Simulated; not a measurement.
# LuHg: stress in a strained cell

LuHg is deformed so: zz strain of -2 %. What stress and forces result, by LAPW, PAW and all-electron datasets made for the crystal?

Program: an electronic-structure code. Level of theory: DFT LDA, scalar-relativistic. These are calculated values, not measurements.

### Step 1. Starting point

The structure is cubic, space group Pm-3m (No. 221). The conventional cell has a = 3.607 Å, b = 3.607 Å, c = 3.607 Å, α = 90.00°, β = 90.00°, γ = 90.00°. Lu (site symmetry m-3m) is surrounded by 8 Hg at 3.12 Å. Around Hg (site symmetry m-3m) lie 8 Lu at 3.12 Å.

Coordinates:

```xyz
2
Lattice="3.6070 0.0000 0.0000 0.0000 3.6070 0.0000 0.0000 0.0000 3.6070" Properties=species:S:1:pos:R:3 pbc="T T T"
Lu    1.8035    1.8035    1.8035
Hg    0.0000    0.0000    0.0000
```

Atoms are numbered in the order of the input: Lu1, Hg2.

### Step 2. After the deformation

Space group Pm-3m before, P4/mmm after.

### Step 3. LAPW, all electrons

Contents of input.yaml:

```yaml
crystal:
  lattice:
    - [3.607, 0.0, 0.0]
    - [0.0, 3.607, 0.0]
    - [0.0, 0.0, 3.53486]
  atoms:
    - { symbol: Lu, position: [0.5, 0.5, 0.5] }
    - { symbol: Hg, position: [0.0, 0.0, 0.0] }
kpoints:
  mp_grid: { grid: [10, 10, 10] }
  band_path:
    path:
      - [0.0, 0.0, 0.0]
      - [0.0, 0.5, 0.0]
      - [0.5, 0.5, 0.0]
      - [0.0, 0.0, 0.0]
      - [0.0, 0.0, 0.5]
      - [0.0, 0.5, 0.5]
      - [0.5, 0.5, 0.5]
      - [0.0, 0.0, 0.5]
      - [0.0, 0.5, 0.0]
    npoints: 5
scf:
  occupations: { method: fermi_dirac, width: 0.05 }
hamiltonian:
  xc: lda
  pseudopotentials: { kind: all_electron, lapw: { basis_error: 0.00025 } }
output:
  forces: true
  stress: true
  eigenvalues: true
```

Launch:

```bash
$ dft run input.yaml --threads 1 --pin off --max-ram 3072MiB --backend cpu --events-out ev --progress --plain --runs-dir out
```

Log, cut to the lines that bear on the results:

```text
LAPW: plane waves up to 8.113 Å⁻¹, error target 2.5e-4 eV per atom; small_component_spin mean_spin; Lu in spheres of 1.576 Å, 35 of its electrons in bands, Dirac shells []; Hg in spheres of 1.527 Å, 44 of its electrons in bands, Dirac shells []
[...]
Pseudopotentials: kind: all_electron
Pseudopotential: Lu, LAPW, valence charge 35, Koelling and Harmon's equation, gaussian nucleus
Pseudopotential: Hg, LAPW, valence charge 44, Koelling and Harmon's equation, gaussian nucleus
Functional definition: SPW92
[...]
Crystal: 2 atoms, lattice volume = 45.990 Å³
Basis set: ecut = 250.7806477931227 eV, 437 PW (Γ), exchange–correlation at level 2
Bands: 48, of which v1, the nominal top of the filled ones, is band 40 counted from 1 (39 counted from 0)
Symmetry: 16 space group operations
Space group: P4/mmm (ITA 123), of the structure as read, at distance tolerance 3.6e-5 Å
k-points: 126 of 1000
[...]
SCF iter   1: F=—  HF=-929544.326072 eV  |F-HF|=—  |Δ(HF+E_count)|=         —  Δρ=1.69e-2  dr2=9.73e-2  ethr=1.23e-4  ⟨swp⟩=3.0  Hψ=37101  notcnv=0
[...]
the basis was enlarged: its passes take 232.8 KiB over the memory plan, 1 of 1 planned eigensolver slots
[...]
SCF iter  12: F=-929543.938503 eV  HF=-929543.938503 eV  |F-HF|=2.10e-9  |Δ(HF+E_count)|=   3.12e-8  Δρ=3.01e-6  dr2=4.69e-9  ethr=1.37e-10  ⟨swp⟩=2.0  Hψ=17773  notcnv=0
[...]
NSCF: frozen V_eff on 41 k-points
SCF converged after 12 iterations
Free energy (F): -929543.938503 eV
[...]
E sigma→0 (E₀):  -929543.932533 eV
Entropy (-TS):   -0.011938 eV (-5.969 meV/atom)
Fermi energy:    19.312001 eV
[...]
--- Forces (eV/Å), atoms counted from 1 ---
  atom   1  Lu     0.00000000    -0.00000000     0.00000000
  atom   2  Hg    -0.00000000    -0.00000000     0.00000000
[...]
--- Stress (GPa, compression-positive) ---
       -2.997033       0.000000       0.000000
        0.000000      -2.997033       0.000000
        0.000000       0.000000      -2.051411
  P = ⅓ Tr σ = -2.6818 GPa (-26.818 kbar)
--- Band table (eV; the first three rows and the last of 126) ---
[...]
```

Wall time 1.8 min (1 thread of Arm Neoverse V1, shared host); peak memory 0.79 GiB.

Result: pressure -2.68 GPa; no gap.

### Step 4. PAW with frozen cores

Contents of input.yaml:

```yaml
crystal:
  lattice:
    - [3.607, 0.0, 0.0]
    - [0.0, 3.607, 0.0]
    - [0.0, 0.0, 3.53486]
  atoms:
    - { symbol: Lu, position: [0.5, 0.5, 0.5] }
    - { symbol: Hg, position: [0.0, 0.0, 0.0] }
kpoints:
  mp_grid: { grid: [10, 10, 10] }
scf:
  occupations: { method: fermi_dirac, width: 0.05 }
hamiltonian:
  xc: lda
  pseudopotentials: { kind: paw }
output:
  forces: true
  stress: true
  eigenvalues: true
  efg: { contact_densities: true }
```

Launch:

```bash
$ dft run input.yaml --threads 1 --pin off --max-ram 3072MiB --backend cpu --events-out ev --progress --plain --runs-dir out
```

Log, cut to the lines that bear on the results:

```text
Lu, Hg: output.efg is read without spin–orbit coupling, which moves field gradients at and beside such atoms by some per cent and up to a factor of two; PAW files take it under magnetization.noncollinear and magnetization.spin_orbit
[...]
Pseudopotentials: kind: paw
Pseudopotential: Lu, paw, valence charge 25, recommended cutoff 420 eV (normal)
Pseudopotential: Hg, paw, valence charge 20, recommended cutoff 420 eV (normal)
Functional definition: SPW92
[...]
Crystal: 2 atoms, lattice volume = 45.990 Å³
Basis set: ecut = 420 eV, 907 PW (Γ)
Bands: 27, of which v1, the nominal top of the filled ones, is band 23 counted from 1 (22 counted from 0)
Symmetry: 16 space group operations
Space group: P4/mmm (ITA 123), of the structure as read, at distance tolerance 3.6e-5 Å
k-points: 126 of 1000
[...]
Free energy (F): -28016.545541 eV
[...]
E sigma→0 (E₀):  -28016.539566 eV
Entropy (-TS):   -0.011950 eV (-5.975 meV/atom)
Fermi energy:    16.894007 eV
[...]
--- Forces (eV/Å), atoms counted from 1 ---
  atom   1  Lu     0.00000000     0.00000000     0.00000000
  atom   2  Hg    -0.00000000     0.00000000     0.00000000
[...]
--- Stress (GPa, compression-positive) ---
       -3.000313       0.000000       0.000000
        0.000000      -3.000313       0.000000
        0.000000       0.000000      -2.054576
  P = ⅓ Tr σ = -2.6851 GPa (-26.851 kbar)
--- PAW observables at the nuclei: V_zz in 10²¹ V/m², potentials from the cell's mean, atoms counted from 1 ---
  atom   1  Lu V_zz =    +0.036306   η = 0.0000   by run symmetry: allowed
            electrostatic potential = -13873.439155 V   contact ρ = 6938635.677482 e/Å³
  atom   2  Hg V_zz =    +0.655707   η = 0.0000   by run symmetry: allowed
            electrostatic potential = -16796.677827 V   contact ρ = 14075671.533423 e/Å³
--- Band table (eV; the first three rows and the last of 126) ---
[... band rows left out ...]
[...]
```

It took 15 s on 1 thread of Arm Neoverse V1, shared host; peak memory 0.47 GiB.

In short: pressure -2.69 GPa; no gap; Vzz Lu1 0.04 (η = 0.00), Hg2 0.66 (η = 0.00) (10²¹ V/m²).

### Step 5. Datasets made for this crystal

Edit input.yaml of step 4 so:

```diff
@@ -14,3 +14,3 @@
   xc: lda
-  pseudopotentials: { kind: paw }
+  pseudopotentials: { kind: all_electron, datasets: crystal }
 output:
```

Launch:

```bash
$ dft run input.yaml --threads 1 --pin off --max-ram 3072MiB --backend cpu --events-out ev --progress --plain --runs-dir out
```

Log, cut to the lines that bear on the results:

```text
[...]
band count auto-derived: 24 (N_el = 37.0; filled up to band 19; 23 by the electrons, moments and atoms)
Lu, Hg: output.efg is read without spin–orbit coupling, which moves field gradients at and beside such atoms by some per cent and up to a factor of two; PAW files take it under magnetization.noncollinear and magnetization.spin_orbit
[...]
Pseudopotentials: kind: all_electron
Pseudopotential: Lu, paw, valence charge 25, recommended cutoff 340 eV (normal), Koelling and Harmon's equation, gaussian nucleus
Pseudopotential: Hg, paw, valence charge 12, recommended cutoff 340 eV (normal), Koelling and Harmon's equation, gaussian nucleus
Functional definition: SPW92
[...]
Crystal: 2 atoms, lattice volume = 45.990 Å³
Basis set: ecut = 340 eV, 667 PW (Γ)
Bands: 24, of which v1, the nominal top of the filled ones, is band 19 counted from 1 (18 counted from 0)
[...]
Fermi energy:    19.312025 eV
[...]
  The terms above E_closure are by the made datasets' own strengths, without shells solved beside the bands.
--- Forces (eV/Å), atoms counted from 1 ---
  atom   1  Lu    -0.00000000    -0.00000000     0.00000000
  atom   2  Hg    -0.00000000    -0.00000000     0.00000000
[...]
--- Stress (GPa, compression-positive) ---
       -2.998280       0.000000       0.000000
        0.000000      -2.998280       0.000000
        0.000000       0.000000      -2.052748
  P = ⅓ Tr σ = -2.6831 GPa (-26.831 kbar)
--- PAW observables at the nuclei: V_zz in 10²¹ V/m², potentials from the cell's mean, atoms counted from 1 ---
  atom   1  Lu V_zz =    +0.022524   η = 0.0000   by run symmetry: allowed
            electrostatic potential = -13867.587024 V   contact ρ = 6935385.776363 e/Å³
  atom   2  Hg V_zz =    +0.658744   η = 0.0000   by run symmetry: allowed
            electrostatic potential = -16789.952003 V   contact ρ = 14066433.977956 e/Å³
--- Band table (eV; the first three rows and the last of 126) ---
[... band rows left out ...]
[...]
```

Wall time 31 s (1 thread of Arm Neoverse V1, shared host); peak memory 0.77 GiB.

Result: pressure -2.68 GPa; no gap; Vzz Lu1 0.02 (η = 0.00), Hg2 0.66 (η = 0.00) (10²¹ V/m²).

### Step 6. Side by side

Stress (GPa, compression positive):

```csv
method,xx,yy,zz,yz,xz,xy
LAPW,-3.00,-3.00,-2.05,0.00,0.00,0.00
PAW,-3.00,-3.00,-2.05,0.00,0.00,0.00
crystal datasets,-3.00,-3.00,-2.05,0.00,0.00,0.00
```

| method | pressure (GPa) | Vzz Lu1 (10²¹ V/m²) | Vzz Hg2 (10²¹ V/m²) | SCF cycles, all passes |
| --- | --- | --- | --- | --- |
| LAPW | -2.68 | – | – | 12 |
| PAW | -2.69 | 0.04 | 0.66 | 8 |
| crystal datasets | -2.68 | 0.02 | 0.66 | 10 |

### Step 7. Results

| quantity | value |
| --- | --- |
| pressure | LAPW -2.68, PAW -2.69, crystal datasets -2.68 GPa |
| largest shear or deviatoric stress (LAPW) | 0.63 GPa |

What this shows: The largest part of the stress beyond the pressure is 0.63 GPa in size, in the zz component; the atoms are carried along and not relaxed. No run of the undeformed cell stands beside it, so the pressure holds what the given cell had before the change. PAW: stress within 0.01 GPa of LAPW. Crystal datasets: stress within 0.01 GPa of LAPW. Spin-orbit coupling is left out, though the cell holds Hg; in elements this heavy it can shift bands and gaps by tenths of an eV.
